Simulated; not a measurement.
# GaAg3S2: a trial structure relaxed, part 3 of 3

Where does this trial cell of GaAg3S2 go when cell and atoms are let free?

DFT PBE, scalar-relativistic, plane waves, PAW.

## 5. Coarse relaxation, continued

The end of the coarse run is made exact in the group found at a tolerance of 0.06 Å and reduced to its primitive cell.

input.yaml

```yaml
crystal:
  lattice:
    - [4.7559580759, 0.0, 0.0]
    - [-2.3779790379, 4.118780513, 0.0]
    - [0.0, 0.0, 5.720537672]
  atoms:
    - { symbol: Ga, position: [0.0, 0.0, 0.0] }
    - { symbol: Ag, position: [0.0, 0.0, 0.5] }
    - { symbol: Ag, position: [0.3333333333, 0.6666666667, 0.0] }
    - { symbol: Ag, position: [0.3333333333, 0.6666666667, 0.5] }
    - { symbol: S, position: [0.6666666667, 0.3333333333, 0.2521039344] }
    - { symbol: S, position: [0.6666666667, 0.3333333333, 0.7478960656] }
basis:
  ecutwfc: 420
kpoints:
  mp_grid: { grid: [6, 6, 4] }
hamiltonian:
  xc: pbe
scf:
  occupations: { method: gaussian, width: 0.1 }
  lower_state_search: "off"
output:
  forces: true
  stress: true
  eigenvalues: true
relax:
  adjacent_minimum: "off"
  f_tol: 0.04
  max_steps: 70
  cell: { stress_tol: 0.4 }
```

On the command line:

```sh
$ dft run input.yaml --threads 1 --pin off --max-ram 2560MiB --backend cpu --events-out ev --progress --plain --runs-dir out
```

The program printed, shortened:

```text
[...]
relax step   6: F+E_penalty+E_count = -28356.79528638 eV  Δ(F+E_penalty+E_count) = -9.032e-4 eV  max|allowed force component| = 3.533e-2 eV/Å  Δτ_max = 0.0000 Å  P = +0.139 GPa  Ω = 115.470 Å³  stress off target by 2.07e-1 GPa  SCF on the basis re-selected at this cell (its energy is not [...]
SCF converged after 6 iterations
Free energy (F): -28356.795286 eV
[...]
E sigma→0 (E₀):  -28356.790608 eV
[...]
  atoms:
    - { symbol: Ga, position: [-1.9526457135563902e-33, -2.2652462133110747e-33, 0.0] }
    - { symbol: Ag, position: [-1.2126379618552934e-34, -1.1429941821653846e-34, 0.5] }
    - { symbol: Ag, position: [0.33333333333333337, 0.6666666666666666, 0.0] }
    - { symbol: Ag, position: [0.33333333333333337, 0.6666666666666666, 0.5] }
    - { symbol: S, position: [0.6666666666666667, 0.33333333333333337, 0.24650268829774105] }
    - { symbol: S, position: [0.6666666666666667, 0.33333333333333337, 0.7534973117022591] }
```

It took 55 s on 1 thread of AMD EPYC 7R13 (Zen 3), shared host; peak memory 0.46 GiB.

## 6. Spin check on a coarse mesh

input.yaml

```yaml
crystal:
  lattice:
    - [4.631740608, 0.0, 0.0]
    - [-2.315870304, 4.0112050303, 0.0]
    - [0.0, 0.0, 6.2151124143]
  atoms:
    - { symbol: Ga, position: [0.0, 0.0, 0.0] }
    - { symbol: Ag, position: [0.0, 0.0, 0.5], spin: 1.0 }
    - { symbol: Ag, position: [0.3333333333, 0.6666666667, 0.0], spin: 1.0 }
    - { symbol: Ag, position: [0.3333333333, 0.6666666667, 0.5], spin: 1.0 }
    - { symbol: S, position: [0.6666666667, 0.3333333333, 0.2465026883] }
    - { symbol: S, position: [0.6666666667, 0.3333333333, 0.7534973117] }
basis:
  ecutwfc: 420
kpoints:
  mp_grid: { grid: [6, 6, 4] }
hamiltonian:
  xc: pbe
scf:
  occupations: { method: gaussian, width: 0.1 }
  lower_state_search: "off"
output:
  forces: true
  stress: true
  eigenvalues: true
  populations: true
magnetization:
  spin_polarized: true
```

On the command line:

```sh
$ dft run input.yaml --threads 1 --pin off --max-ram 2560MiB --backend cpu --events-out ev --progress --plain --runs-dir out
```

The program printed, shortened:

```text
[...]
SCF converged after 15 iterations
Magnetization: 0.0000 μB (41.0000 up, 41.0000 down)
Absolute magnetization: 0.0000 μB (∫|ρ↑−ρ↓|, with the PAW one-centre terms)
Spin contamination: 0.0000 ħ² per cell (⟨S²⟩ above its minimum at these occupations)
[...]
        0.000000       0.207001       0.000000
        0.000000       0.000000       0.003837
  P = ⅓ Tr σ = 0.1393 GPa (1.393 kbar)
--- Band table (eV; the first three rows and the last of 42) ---
[...]
--- Löwdin populations: 6 sites ---
  site symbol       q [e]    m [muB]
     0     Ga     13.3987     0.0000
     1     Ag     18.5365     0.0000
     2     Ag     18.3543     0.0000
     3     Ag     18.5413     0.0000
     4      S      6.4229     0.0000
     5      S      6.4229     0.0000
  spilling = 0.003944 (of n_electrons = 82.000000)
```

Wall time 31 s (1 thread of AMD EPYC 7R13 (Zen 3), shared host); peak memory 0.51 GiB.

Site by site:

```tsv
atom	Löwdin electrons
Ga1	13.40
Ag2	18.54
Ag3	18.35
Ag4	18.54
S5	6.42
S6	6.42
```

The Löwdin counts miss 0.32 of the 82 electrons, which the atomic orbitals do not span, so they are no charges.

The same cell is solved with trial moments on Ag. The largest site moment that stays is 0.00 μB and the cell's total 0.00 μB. The workflow keeps spin only above 0.25 μB on a site, so the next run goes without spin.

## 7. Relaxation on the finer mesh

The end of the coarse run is made exact in the group found at a tolerance of 0.06 Å and reduced to its primitive cell.

input.yaml

```yaml
crystal:
  lattice:
    - [4.631740608, 0.0, 0.0]
    - [-2.315870304, 4.0112050303, 0.0]
    - [0.0, 0.0, 6.2151124143]
  atoms:
    - { symbol: Ga, position: [0.0, 0.0, 0.0] }
    - { symbol: Ag, position: [0.0, 0.0, 0.5] }
    - { symbol: Ag, position: [0.3333333333, 0.6666666667, 0.0] }
    - { symbol: Ag, position: [0.3333333333, 0.6666666667, 0.5] }
    - { symbol: S, position: [0.6666666667, 0.3333333333, 0.2465026883] }
    - { symbol: S, position: [0.6666666667, 0.3333333333, 0.7534973117] }
basis:
  ecutwfc: 420
kpoints:
  mp_grid: { grid: [12, 12, 6] }
hamiltonian:
  xc: pbe
scf:
  occupations: { method: gaussian, width: 0.1 }
output:
  forces: true
  stress: true
  eigenvalues: true
relax:
  adjacent_minimum: "off"
  f_tol: 0.01
  max_steps: 80
  cell: { stress_tol: 0.05 }
```

On the command line:

```sh
$ dft run input.yaml --threads 1 --pin off --max-ram 2560MiB --backend cpu --events-out ev --progress --plain --runs-dir out
```

The program printed:

```text
Warning: RAYON_NUM_THREADS=1 ignored (pool sized by the plan → 1); use --threads N
[... 10 set-up lines as earlier in the session ...]
Crystal: 6 atoms, lattice volume = 115.470 Å³
Basis set: ecut = 420 eV, 2247 PW (Γ), exchange–correlation on 64×64×90 points (8 copies of the dense FFT grid, shifted against one another)
Bands: 50, of which v1, the nominal top of the filled ones, is band 41 counted from 1 (40 counted from 0)
[... 1 set-up line as earlier in the session ...]
Space group: P-6m2 (ITA 187), of the structure as read, at distance tolerance 4.9e-5 Å
k-points: 76 of 864 (time reversal used)
[... 10 set-up lines as earlier in the session ...]
SCF iter   1: F=—  HF=-28356.789328 eV  |F-HF|=—  |Δ(HF+E_count)|=         —  Δρ=3.90e-3  dr2=3.13e-2  ethr=1.77e-3  ⟨swp⟩=6.1  Hψ=12769  notcnv=0  defer=15
preconditioner: auto → Kerker (q_TF=auto, 2.577 Å⁻¹)  [metal: Δε(μ)=0.008 eV  Ē_g=10.251 eV  σ=0.100 eV  W_gap=0.04  n_scr=34 (ndim 8)  ℏωp=26.3 eV  f_vac=0.000  D(μ)=1.11/eV (n_scr^D=2)]
SCF iter   2: F=—  HF=-28356.786518 eV  |F-HF|=—  |Δ(HF+E_count)|=   2.81e-3  Δρ=2.09e-3  dr2=7.99e-3  ethr=3.81e-5  ⟨swp⟩=1.6  Hψ=4496  notcnv=0  defer=26
SCF iter   3: F=—  HF=-28356.785120 eV  |F-HF|=—  |Δ(HF+E_count)|=   1.40e-3  Δρ=6.18e-4  dr2=1.17e-3  ethr=9.75e-6  ⟨swp⟩=2.0  Hψ=4311  notcnv=0  defer=26
SCF iter   4: F=—  HF=-28356.784883 eV  |F-HF|=—  |Δ(HF+E_count)|=   2.36e-4  Δρ=2.44e-4  dr2=9.32e-5  ethr=1.43e-6  ⟨swp⟩=2.0  Hψ=5793  notcnv=0  defer=26
SCF iter   5: F=—  HF=-28356.784947 eV  |F-HF|=—  |Δ(HF+E_count)|=   6.36e-5  Δρ=1.45e-4  dr2=2.60e-5  ethr=1.14e-7  ⟨swp⟩=2.3  Hψ=6068  notcnv=0  defer=26
SCF iter   6: F=—  HF=-28356.784941 eV  |F-HF|=—  |Δ(HF+E_count)|=   6.22e-6  Δρ=4.91e-5  dr2=3.44e-6  ethr=3.17e-8  ⟨swp⟩=2.0  Hψ=5768  notcnv=0  defer=26
SCF iter   7: F=—  HF=-28356.784941 eV  |F-HF|=—  |Δ(HF+E_count)|=   5.26e-8  Δρ=1.88e-5  dr2=7.32e-7  ethr=4.19e-9  ⟨swp⟩=2.3  Hψ=5597  notcnv=0  defer=26
SCF iter   8: F=-28356.784941 eV  HF=-28356.784941 eV  |F-HF|=1.17e-8  |Δ(HF+E_count)|=   5.85e-8  Δρ=5.11e-6  dr2=3.34e-8  ethr=1.22e-10  ⟨swp⟩=7.6  Hψ=15909  notcnv=0
SCF 1 converged in 8 iterations: F = -28356.784941 eV  dr2 = 3.34e-8
relax step   1: F+E_penalty+E_count = -28356.78494096 eV  Δ(F+E_penalty+E_count) = +0.000e0 eV  max|allowed force component| = 6.921e-3 eV/Å  Δτ_max = 0.0000 Å  P = +0.196 GPa  Ω = 115.470 Å³  (8 SCF iters, dr2 threshold 1.00e-7 eV, accepted)
Crystal: 6 atoms, lattice volume = 116.533 Å³
Basis set: ecut = 420 eV, 2271 PW (Γ), exchange–correlation on 64×64×90 points (8 copies of the dense FFT grid, shifted against one another)
[... 2 set-up lines as earlier in the session ...]
iter 1 solved again at ethr=3.98e-6 eV; its pass at ethr=3.10e-3 eV (dr2=3.26e-3 eV) is discarded
SCF iter   1: F=—  HF=-28356.793157 eV  |F-HF|=—  |Δ(HF+E_count)|=         —  Δρ=1.22e-3  dr2=3.48e-3  ethr=3.98e-6  ⟨swp⟩=1.6  Hψ=16096  notcnv=0
preconditioner: auto → Kerker (q_TF=auto, 2.573 Å⁻¹)  [metal: Δε(μ)=0.023 eV  Ē_g=10.224 eV  σ=0.100 eV  W_gap=0.13  n_scr=34 (ndim 8)  ℏωp=26.2 eV  f_vac=0.000  D(μ)=1.00/eV (n_scr^D=2)]
SCF iter   2: F=—  HF=-28356.792571 eV  |F-HF|=—  |Δ(HF+E_count)|=   5.86e-4  Δρ=5.41e-4  dr2=7.78e-4  ethr=3.98e-6  ⟨swp⟩=1.1  Hψ=3810  notcnv=0
SCF iter   3: F=—  HF=-28356.792409 eV  |F-HF|=—  |Δ(HF+E_count)|=   1.62e-4  Δρ=1.96e-4  dr2=1.10e-4  ethr=9.48e-7  ⟨swp⟩=1.2  Hψ=3817  notcnv=0
SCF iter   4: F=—  HF=-28356.792500 eV  |F-HF|=—  |Δ(HF+E_count)|=   9.11e-5  Δρ=1.21e-4  dr2=1.76e-5  ethr=1.34e-7  ⟨swp⟩=2.0  Hψ=5999  notcnv=0
SCF iter   5: F=—  HF=-28356.792487 eV  |F-HF|=—  |Δ(HF+E_count)|=   1.31e-5  Δρ=5.01e-5  dr2=2.66e-6  ethr=2.14e-8  ⟨swp⟩=2.0  Hψ=5646  notcnv=0
SCF iter   6: F=-28356.792487 eV  HF=-28356.792487 eV  |F-HF|=2.04e-7  |Δ(HF+E_count)|=   2.98e-7  Δρ=1.93e-5  dr2=3.93e-7  ethr=7.32e-10  ⟨swp⟩=5.6  Hψ=15940  notcnv=0
SCF 2 converged in 6 iterations: F = -28356.792487 eV  dr2 = 3.93e-7
relax step   2: F+E_penalty+E_count = -28356.79248717 eV  Δ(F+E_penalty+E_count) = -7.546e-3 eV  max|allowed force component| = 3.843e-2 eV/Å  Δτ_max = 0.0003 Å  P = -0.175 GPa  Ω = 116.533 Å³  energy of the carried Pulay correction = -2.538e-4 eV  (6 SCF iters, dr2 threshold 6.00e-7 eV, accepted)
Crystal: 6 atoms, lattice volume = 117.433 Å³
Basis set: ecut = 420 eV, 2331 PW (Γ), exchange–correlation on 64×64×90 points (8 copies of the dense FFT grid, shifted against one another)
iter 1 solved again at ethr=3.13e-5 eV; its pass at ethr=3.10e-3 eV (dr2=2.57e-2 eV) is discarded
SCF iter   1: F=—  HF=-28356.810913 eV  |F-HF|=—  |Δ(HF+E_count)|=         —  Δρ=3.34e-3  dr2=2.57e-2  ethr=3.13e-5  ⟨swp⟩=2.1  Hψ=19164  notcnv=0
preconditioner: auto → Kerker (q_TF=auto, 2.570 Å⁻¹)  [metal: Δε(μ)=0.009 eV  Ē_g=10.227 eV  σ=0.100 eV  W_gap=0.05  n_scr=34 (ndim 8)  ℏωp=26.1 eV  f_vac=0.000  D(μ)=1.65/eV (n_scr^D=8)]
SCF iter   2: F=—  HF=-28356.806696 eV  |F-HF|=—  |Δ(HF+E_count)|=   4.22e-3  Δρ=1.44e-3  dr2=4.85e-3  ethr=3.13e-5  ⟨swp⟩=1.2  Hψ=3813  notcnv=0
SCF iter   3: F=—  HF=-28356.805788 eV  |F-HF|=—  |Δ(HF+E_count)|=   9.08e-4  Δρ=5.39e-4  dr2=6.79e-4  ethr=5.91e-6  ⟨swp⟩=2.0  Hψ=5124  notcnv=0
SCF iter   4: F=—  HF=-28356.805708 eV  |F-HF|=—  |Δ(HF+E_count)|=   7.98e-5  Δρ=3.25e-4  dr2=1.44e-4  ethr=8.28e-7  ⟨swp⟩=2.0  Hψ=6370  notcnv=0
SCF iter   5: F=—  HF=-28356.805643 eV  |F-HF|=—  |Δ(HF+E_count)|=   6.51e-5  Δρ=1.24e-4  dr2=2.04e-5  ethr=1.75e-7  ⟨swp⟩=2.0  Hψ=6116  notcnv=0
SCF iter   6: F=—  HF=-28356.805644 eV  |F-HF|=—  |Δ(HF+E_count)|=   5.17e-7  Δρ=5.25e-5  dr2=2.50e-6  ethr=2.49e-8  ⟨swp⟩=2.0  Hψ=6300  notcnv=0
SCF iter   7: F=-28356.805644 eV  HF=-28356.805644 eV  |F-HF|=3.21e-8  |Δ(HF+E_count)|=   6.29e-7  Δρ=1.51e-5  dr2=2.16e-7  ethr=6.68e-10  ⟨swp⟩=6.3  Hψ=16731  notcnv=0
SCF 3 converged in 7 iterations: F = -28356.805644 eV  dr2 = 2.16e-7
relax step   3: F+E_penalty+E_count = -28356.80564429 eV  Δ(F+E_penalty+E_count) = -1.316e-2 eV  max|allowed force component| = 2.204e-2 eV/Å  Δτ_max = 0.0274 Å  P = +0.161 GPa  Ω = 117.433 Å³  energy of the carried Pulay correction = -4.411e-4 eV  (7 SCF iters, dr2 threshold 5.48e-7 eV, accepted)
[... 12 lines left out ...]
relax step   4: F+E_penalty+E_count = -28356.80674708 eV  Δ(F+E_penalty+E_count) = -1.103e-3 eV  max|allowed force component| = 3.093e-2 eV/Å  Δτ_max = 0.0208 Å  P = -0.041 GPa  Ω = 118.447 Å³  energy of the carried Pulay correction = -6.761e-4 eV  (7 SCF iters, dr2 threshold 1.55e-7 eV, accepted)
[... 10 lines left out ...]
relax step   5: F+E_penalty+E_count = -28356.80699814 eV  Δ(F+E_penalty+E_count) = -2.511e-4 eV  max|allowed force component| = 2.519e-3 eV/Å  Δτ_max = 0.0071 Å  P = +0.045 GPa  Ω = 118.367 Å³  energy of the carried Pulay correction = -6.545e-4 eV  (6 SCF iters, dr2 threshold 5.98e-8 eV, accepted)
[... 10 lines left out ...]
relax step   6: F+E_penalty+E_count = -28356.80702938 eV  Δ(F+E_penalty+E_count) = -3.124e-5 eV  max|allowed force component| = 1.862e-3 eV/Å  Δτ_max = 0.0009 Å  P = -0.001 GPa  Ω = 118.360 Å³  energy of the carried Pulay correction = -6.547e-4 eV  (6 SCF iters, dr2 threshold 1.16e-8 eV, accepted)
Initial wavefunctions: pseudopotential atomic-orbital guess (no wavefunctions were taken with the density)
iter 1 solved again at ethr=5.49e-8 eV; its pass at ethr=3.10e-3 eV (dr2=4.50e-5 eV) is discarded
SCF iter   1: F=—  HF=-28356.805964 eV  |F-HF|=—  |Δ(HF+E_count)|=         —  Δρ=3.93e-4  dr2=5.40e-6  ethr=5.49e-8  ⟨swp⟩=3.0  Hψ=22201  notcnv=0
preconditioner: auto → Kerker (q_TF=auto, 2.566 Å⁻¹)  [metal: Δε(μ)=0.044 eV  Ē_g=10.221 eV  σ=0.100 eV  W_gap=0.24  n_scr=34 (ndim 8)  ℏωp=26.0 eV  f_vac=0.000  D(μ)=1.64/eV (n_scr^D=2)]
SCF iter   2: F=—  HF=-28356.807032 eV  |F-HF|=—  |Δ(HF+E_count)|=   1.07e-3  Δρ=2.00e-4  dr2=1.38e-6  ethr=6.59e-9  ⟨swp⟩=2.0  Hψ=5458  notcnv=0
SCF iter   3: F=—  HF=-28356.807395 eV  |F-HF|=—  |Δ(HF+E_count)|=   3.63e-4  Δρ=5.33e-6  dr2=1.44e-8  ethr=1.69e-9  ⟨swp⟩=2.0  Hψ=5523  notcnv=0
SCF iter   4: F=—  HF=-28356.807395 eV  |F-HF|=—  |Δ(HF+E_count)|=   1.41e-7  Δρ=1.26e-6  dr2=1.26e-9  ethr=1.75e-11  ⟨swp⟩=2.3  Hψ=6104  notcnv=0
SCF iter   5: F=—  HF=-28356.807395 eV  |F-HF|=—  |Δ(HF+E_count)|=   2.05e-9  Δρ=5.05e-7  dr2=4.53e-10  ethr=1.53e-12  ⟨swp⟩=2.0  Hψ=6011  notcnv=0
SCF iter   6: F=—  HF=-28356.807395 eV  |F-HF|=—  |Δ(HF+E_count)|=  6.55e-11  Δρ=2.40e-7  dr2=1.38e-10  ethr=1.00e-12  ⟨swp⟩=2.0  Hψ=4180  notcnv=0
SCF iter   7: F=-28356.807395 eV  HF=-28356.807395 eV  |F-HF|=7.28e-12  |Δ(HF+E_count)|=    0.00e0  Δρ=1.41e-7  dr2=3.25e-11  ethr=1.00e-12  ⟨swp⟩=4.0  Hψ=12124  notcnv=0
SCF 7 converged in 7 iterations: F = -28356.807395 eV  dr2 = 3.25e-11
relax step   7: F+E_penalty+E_count = -28356.80739472 eV  Δ(F+E_penalty+E_count) = -3.653e-4 eV  max|allowed force component| = 1.910e-3 eV/Å  Δτ_max = 0.0000 Å  P = +0.001 GPa  Ω = 118.360 Å³  stress off target by 1.01e-2 GPa  SCF on the basis re-selected at this cell (its energy is not comparable with the rows above)  (7 SCF iters)
basis re-selected at this cell: Δ(F+E_penalty+E_count) = -3.653e-4 eV, ΔP = +0.002 GPa vs the last step (what re-selecting the basis moved, of the pressure what is left beyond the Pulay correction that the steps carried, after the strain that the cell walked since its last selection, with what the two solves' SCF thresholds leave and, on support functions, any second-order correction that the steps lacked; it is no measure of the basis error at this ecutwfc). This SCF's stress stands 1.01e-2 GPa from its target on what of the cell is left free (relax.cell.stress_tol is 5.00e-2 GPa) and its largest allowed force component is 1.91e-3 eV/Å (relax.f_tol is 1.00e-2 eV/Å): within both
SCF converged after 7 iterations
Free energy (F): -28356.807395 eV
Harris-Foulkes:  -28356.807395 eV  (|F-HF|=7.28e-12)
Internal energy: -28356.799204 eV  (E = F + TS)
E sigma→0 (E₀):  -28356.803300 eV
Entropy (-TS):   -0.008190 eV (-1.365 meV/atom)
Fermi energy:    10.750770 eV
--- Per-component energies (eV) ---
  E_band       = -1027.252506
  E_kinetic    = 1903.721104
  E_local      = -11026.295452  (includes V_loc(G=0)·N_el)
  E_nonlocal   = 723.941949
  E_hartree    = 4977.216393
  E_xc         = -812.974548
  E_vxc        = -930.375429  (∫ρ·V_xc dr)
  E_paw        = -14893.931165  (= ΣΔE_a)
  E_vpaw       = -1652.678329  (= ΣTr[D̂ρ^β])
  E_aug_tail   = 0.000834  (compensation charges beyond the density's cutoff)
  E_ewald      = -9228.478318
  E_smearing   = -0.008190  (= −TS)
  E_closure    = 0.000000  (closes the sum)
  Σ components = -28356.807395   (vs F -28356.807395, Δ=0.00e0)
--- Forces (eV/Å), atoms counted from 1 ---
  atom   1  Ga     0.00000000    -0.00000000     0.00000000
  atom   2  Ag     0.00000000    -0.00000000     0.00000000
  atom   3  Ag    -0.00000000     0.00000000     0.00000000
  atom   4  Ag    -0.00000000     0.00000000     0.00000000
  atom   5  S     -0.00000000     0.00000000     0.00191035
  atom   6  S      0.00000000     0.00000000    -0.00191035
  max |Σ_I F_I| component: 1.99e-16 eV/Å
--- Stress (GPa, compression-positive) ---
       -0.003657       0.000000       0.000000
        0.000000      -0.003657       0.000000
        0.000000       0.000000       0.010110
  P = ⅓ Tr σ = 0.0009 GPa (0.009 kbar)
--- Band table (eV; the first three rows and the last of 76) ---
  k-point 0: bands = ["-81.2816", "-80.8583", "-80.8173", "-44.8163", "-44.8163", "-44.6995", "-44.4616", "-44.4616", "-44.3012", "-44.2852", "-44.2852", "-44.2620", "-3.9583", "-3.9367", "-3.9367", "-3.9272", "-3.9272", "-2.1325", "-1.0699", "3.7388", "5.5271", "5.5271", "5.6757", "6.0240", "6.0240", "6.2722", "6.2722", "6.2975", "6.2975", "6.4465", "6.4465", "6.7294", "7.1345", "7.1345", "7.2541", "7.7226", "9.3771", "9.3771", "9.7890", "9.7890", "10.2205", "11.3577", "11.5794", "13.0362", "13.0362", "15.2188", "16.6856", "16.6856", "16.8461", "17.4760"]
  k-point 1: bands = ["-81.2816", "-80.8583", "-80.8173", "-44.8163", "-44.8163", "-44.6995", "-44.4616", "-44.4616", "-44.3013", "-44.2852", "-44.2852", "-44.2621", "-3.9581", "-3.9367", "-3.9367", "-3.9272", "-3.9272", "-2.0766", "-1.1639", "3.8811", "5.5407", "5.5407", "5.6329", "6.0382", "6.0382", "6.2220", "6.2220", "6.2911", "6.2911", "6.4817", "6.4817", "6.7452", "7.1175", "7.1175", "7.2892", "7.6838", "9.4012", "9.4012", "9.7612", "9.7612", "10.0726", "10.5272", "12.5965", "13.1231", "13.1231", "15.1842", "16.3662", "16.3662", "16.7462", "17.5529"]
  k-point 2: bands = ["-81.2816", "-80.8583", "-80.8173", "-44.8163", "-44.8163", "-44.6994", "-44.4616", "-44.4616", "-44.3013", "-44.2852", "-44.2852", "-44.2621", "-3.9577", "-3.9367", "-3.9367", "-3.9271", "-3.9271", "-1.9163", "-1.3967", "4.2162", "5.4778", "5.5731", "5.5731", "6.0262", "6.0262", "6.1966", "6.1966", "6.2839", "6.2839", "6.5027", "6.5027", "6.7914", "7.0872", "7.0872", "7.3607", "7.6388", "9.4635", "9.4635", "9.6917", "9.6917", "9.7116", "9.9251", "13.3281", "13.3281", "13.7934", "15.1175", "15.7938", "15.7938", "16.5174", "17.8533"]
  k-point 75: bands = ["-81.2816", "-80.8489", "-80.8268", "-44.8164", "-44.8164", "-44.6994", "-44.4793", "-44.3857", "-44.3616", "-44.2897", "-44.2738", "-44.2673", "-3.9583", "-3.9469", "-3.9435", "-3.9401", "-3.9288", "-1.3447", "-1.3231", "4.1093", "5.2047", "5.4565", "5.6426", "5.8663", "5.8811", "5.9378", "6.1714", "6.2427", "6.3679", "6.4429", "6.6151", "7.0847", "7.1507", "7.3615", "7.4753", "7.6304", "7.6689", "8.2962", "8.3612", "8.6514", "10.7408", "12.1609", "13.0910", "13.2187", "13.9972", "14.5764", "16.0171", "16.0576", "16.1962", "16.6891"]
--- Relaxed structure (6 steps of the walk, 6 accepted, 1 SCFs on fresh bases) ---
  F+E_penalty+E_count = -28356.80739472 eV   max|allowed force component| = 1.910e-3 eV/Å   (the final SCF, on the basis selected at the relaxed cell)
  cell:  # Å, volume = 118.3595 Å³
    - [4.539481404241314, -1.9539978391096933e-33, 0.0]
    - [-2.269740702120657, 3.9313062160800345, 0.0]
    - [0.0, 0.0, 6.632236954383253]
  atoms:
    - { symbol: Ga, position: [2.8687794369544774e-33, 4.15285592280481e-33, 2.0933532979855838e-19] }
    - { symbol: Ag, position: [1.572366944229599e-33, 7.668862804055582e-36, 0.49999999999999983] }
    - { symbol: Ag, position: [0.33333333333333326, 0.6666666666666665, 2.0933532979855838e-19] }
    - { symbol: Ag, position: [0.33333333333333326, 0.6666666666666665, 0.49999999999999983] }
    - { symbol: S, position: [0.6666666666666666, 0.33333333333333326, 0.25301515592700713] }
    - { symbol: S, position: [0.6666666666666666, 0.33333333333333326, 0.7469848440729928] }
```

Wall time 3.6 min (1 thread of AMD EPYC 7R13 (Zen 3), shared host); peak memory 0.65 GiB.

Step by step:

```csv
step,E - E(step 1) (eV/cell),largest force component (eV/Å),pressure (GPa),volume (Å³)
1,0.0000,0.0069,0.20,115.47
2,-0.0075,0.0384,-0.18,116.53
3,-0.0207,0.0220,0.16,117.43
4,-0.0218,0.0309,-0.04,118.45
5,-0.0221,0.0025,0.05,118.37
6,-0.0221,0.0019,0.00,118.36
7,-0.0225,0.0019,0.00,118.36
```

Step 1 is the start. Step 7 repeats the geometry before it on a plane-wave basis chosen anew for that cell, so its energy need not be comparable with the rows above.

|  | before | after | change |
| --- | --- | --- | --- |
| a (Å) | 4.632 | 4.539 | -2.0 % |
| b (Å) | 4.632 | 4.539 | -2.0 % |
| c (Å) | 6.215 | 6.632 | +6.7 % |
| volume (Å³/atom) | 19.24 | 19.73 | +2.5 % |
| shortest distance (Å) | 2.674 | 2.621 | -2.0 % |
| space group (0.01 Å) | P-6m2 | P-6m2 | same |

The run keeps the 12 symmetry operations of the start, so it could not have lowered the symmetry.

## 8. Summary of results

This closing draws on all 3 parts. Changes of volume or cell count from the first structure of part 1.

```
                              quantity                                                                       value
symmetry at the end (tolerance 0.05 Å)                                                 space group P-6m2 (No. 187)
                     conventional cell  a = 4.539 Å, b = 4.539 Å, c = 6.632 Å, α = 90.00°, β = 90.00°, γ = 120.00°
                                volume                                                               19.73 Å³/atom
              energy over the elements                                                               +0.33 eV/atom
                       gap on the mesh                                                                none (metal)
```

What this shows: The space group P-6m2 (No. 187) is kept, and the volume per atom shrinks by 5.4 % from the first guess. The formation energy is positive, so the separate elements lie lower. No finished test with a distortion of lower symmetry is shown, so the end may be a saddle point. Other magnetic orders were not searched.
